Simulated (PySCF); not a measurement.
# RbLi (SMILES [Li][Rb]): SVWN5/def2-TZVPP (core potential)

Aim: the energy change on altering one bond length of RbLi at SVWN5/def2-TZVPP (core potential), from 2 runs. Input form: a Python script.

The results are computed with PySCF 2.14.0.

2 further runs of the same task are left out: 2 set aside as unsound or not needed.

## Step 1: The structure to begin with

RbLi has 2 atoms, charge 0, and is taken as a singlet. As SMILES, `[Li][Rb]`. The shape comes from GFN2-xTB, which is rough for such elements, and wasn't checked as a minimum.

Bond lengths: Li1–Rb2 3.150 Å.

## Step 2: A single-point energy at SVWN5/def2-TZVPP (core potential)

Input file mol.xyz:

```xyz
2

Li     0.000000     0.000000     0.000000
Rb     0.000000     0.000000     3.150370
```

Input file job.py:

```python
from pyscf import gto, dft

mol = gto.M(
    atom='mol.xyz',
    charge=0,
    basis='def2-tzvpp',
    verbose=4,
    max_memory=1860,
    ecp={'Rb': 'def2-svp'},
    spin=0,
)

mf = dft.RKS(mol)
mf.xc = 'svwn'
mf.grids.level = 5
mf.conv_tol = 1e-10
mf.kernel()
if not mf.converged:
    mf = mf.newton().run(mf.mo_coeff, mf.mo_occ)

e_final = mf.e_tot
print(f'total energy: {e_final:.8f} hartree')
```

Command:

```console
$ OMP_NUM_THREADS=1 python job.py
```

The program printed:

```text
PySCF version 2.14.0

[INPUT] num. atoms = 2
[INPUT] num. electrons = 12
[INPUT] charge = 0
[INPUT] spin (= nelec alpha-beta = 2S) = 0
[INPUT] symmetry False subgroup None
[INPUT] Mole.unit = angstrom
[INPUT] Symbol           X                Y                Z      unit          X                Y                Z       unit  Magmom
[INPUT]  1 Li     0.000000000000   0.000000000000   0.000000000000 AA    0.000000000000   0.000000000000   0.000000000000 Bohr   0.0
[INPUT]  2 Rb     0.000000000000   0.000000000000   3.150370000000 AA    0.000000000000   0.000000000000   5.953336491046 Bohr   0.0

nuclear repulsion = 4.53527195054549
number of shells = 23
number of NR pGTOs = 75
number of NR cGTOs = 59
basis = def2-tzvpp
ecp = {'Rb': 'def2-svp'}

******** <class 'pyscf.dft.rks.RKS'> ********
method = RKS
initial guess = minao
damping factor = 0
level_shift factor = 0
DIIS = <class 'pyscf.scf.diis.CDIIS'>
diis_start_cycle = 1
diis_space = 8
diis_damp = 0
SCF conv_tol = 1e-10
SCF conv_tol_grad = None
SCF max_cycles = 50
direct_scf = True
direct_scf_tol = 1e-13
XC library pyscf.dft.libxc version 7.0.0
    S. Lehtola, C. Steigemann, M. J.T. Oliveira, and M. A.L. Marques.,  SoftwareX 7, 1–5 (2018)
XC functionals = svwn
    P. A. M. Dirac.,  Math. Proc. Cambridge Philos. Soc. 26, 376 (1930)
    F. Bloch.,  Z. Phys. 57, 545 (1929)
    S. H. Vosko, L. Wilk, and M. Nusair.,  Can. J. Phys. 58, 1200 (1980)
radial grids:
    Treutler-Ahlrichs [JCP 102, 346 (1995); DOI:10.1063/1.469408] (M4) radial grids

becke partition: Becke, JCP 88, 2547 (1988); DOI:10.1063/1.454033
pruning grids: <function nwchem_prune>
grids dens level: 5
symmetrized grids: False
atomic radii adjust function: <function treutler_atomic_radii_adjust>
small_rho_cutoff = 0
Set gradient conv threshold to 1e-05
Initial guess from minao.
tot grids = 88904
init E= -28.6974252229579
  HOMO = -0.236520694551744  LUMO = -0.162769164186729  gap/eV = 2.00688
cycle= 1 E= -31.2934482073844  delta_E= -2.6  |g|= 0.366  |ddm|= 2.69
  HOMO = -0.0787215284089735  LUMO = -0.0364181649439514  gap/eV = 1.15113
cycle= 2 E= -31.3019314004457  delta_E= -0.00848  |g|= 0.316  |ddm|= 2.32
  HOMO = -0.102580931028146  LUMO = -0.0546154118807403  gap/eV = 1.30521
cycle= 3 E= -31.3519488250503  delta_E= -0.05  |g|= 0.0647  |ddm|= 1.36
  HOMO = -0.110791864583934  LUMO = -0.0596523143994774  gap/eV = 1.39158
cycle= 4 E= -31.3581419537777  delta_E= -0.00619  |g|= 0.0494  |ddm|= 0.785
  HOMO = -0.106824987277813  LUMO = -0.0604399263907232  gap/eV = 1.26220
cycle= 5 E= -31.3602928637467  delta_E= -0.00215  |g|= 0.00943  |ddm|= 0.19
  HOMO = -0.10780224360374  LUMO = -0.061910917067072  gap/eV = 1.24877
cycle= 6 E= -31.3604562347196  delta_E= -0.000163  |g|= 0.00103  |ddm|= 0.0706
  HOMO = -0.108195845418358  LUMO = -0.0625087352939022  gap/eV = 1.24321
cycle= 7 E= -31.3604578370647  delta_E= -1.6e-06  |g|= 0.000308  |ddm|= 0.00958
  HOMO = -0.10825708568276  LUMO = -0.0625651643747582  gap/eV = 1.24334
cycle= 8 E= -31.3604578909374  delta_E= -5.39e-08  |g|= 2.19e-05  |ddm|= 0.00168
  HOMO = -0.108252568129909  LUMO = -0.0625580042876392  gap/eV = 1.24341
cycle= 9 E= -31.3604578915803  delta_E= -6.43e-10  |g|= 5.17e-06  |ddm|= 0.000171
  HOMO = -0.108251071177722  LUMO = -0.0625570894744525  gap/eV = 1.24340
cycle= 10 E= -31.3604578916087  delta_E= -2.83e-11  |g|= 6.83e-07  |ddm|= 2.76e-05
  HOMO = -0.108251381325772  LUMO = -0.0625572410266171  gap/eV = 1.24340
Extra cycle  E= -31.3604578916077  delta_E= 9.88e-13  |g|= 1.17e-06  |ddm|= 9.87e-06
converged SCF energy = -31.3604578916077
total energy: -31.36045789 hartree
```

It took 5.1 s on 1 thread of Intel Xeon at 2.50GHz (Skylake/Cascade Lake), shared host; peak memory 0.19 GiB.

## Step 3: The distorted shape

Input file calc.py:

```python
from pyscf import gto, dft

mol = gto.M(
    atom='''
Li       0.000000       0.000000      -0.472530
Rb       0.000000       0.000000       3.150370
''',
    spin=0,
    basis='def2-tzvpp',
    charge=0,
    max_memory=1860,
    verbose=3,
    ecp={'Rb': 'def2-svp'},
)

mf = dft.RKS(mol, xc='svwn')
mf.conv_tol = 1e-10
mf.grids.level = 5
mf.kernel()
if not mf.converged:
    mf = mf.newton().run(mf.mo_coeff, mf.mo_occ)

e_tot = mf.e_tot
print(f'total energy: {e_tot:.8f} hartree')
```

Command:

```console
$ OMP_NUM_THREADS=1 python calc.py
```

The program printed:

```text
converged SCF energy = -31.3617530104296
total energy: -31.36175301 hartree
```

Wall time 5.7 s (1 thread of Intel Xeon at 2.50GHz (Skylake/Cascade Lake), shared host); peak memory 0.19 GiB.

## Step 4: Results

Level: SVWN5/def2-TZVPP (core potential).

| quantity | value |
| --- | --- |
| first shape: total energy | -31.36046 Eh |
| first shape: dipole moment | 2.19 D |
| first shape: HOMO energy | -2.95 eV |
| first shape: LUMO energy | -1.70 eV |
| first shape: HOMO–LUMO gap | 1.24 eV |
| distorted shape: total energy | -31.36175 Eh |
| distorted shape: dipole moment | 2.47 D |
| distorted shape: HOMO energy | -2.86 eV |
| distorted shape: LUMO energy | -1.81 eV |
| distorted shape: HOMO–LUMO gap | 1.04 eV |
| energy change with the Li1–Rb2 bond stretched from 3.150 to 3.623 Å | -0.035 eV |

In words: With the Li1–Rb2 bond stretched from 3.150 to 3.623 Å the energy falls by 0.04 eV (0.8 kcal/mol). The first shape isn't relaxed at this level, so the change isn't measured from a minimum.
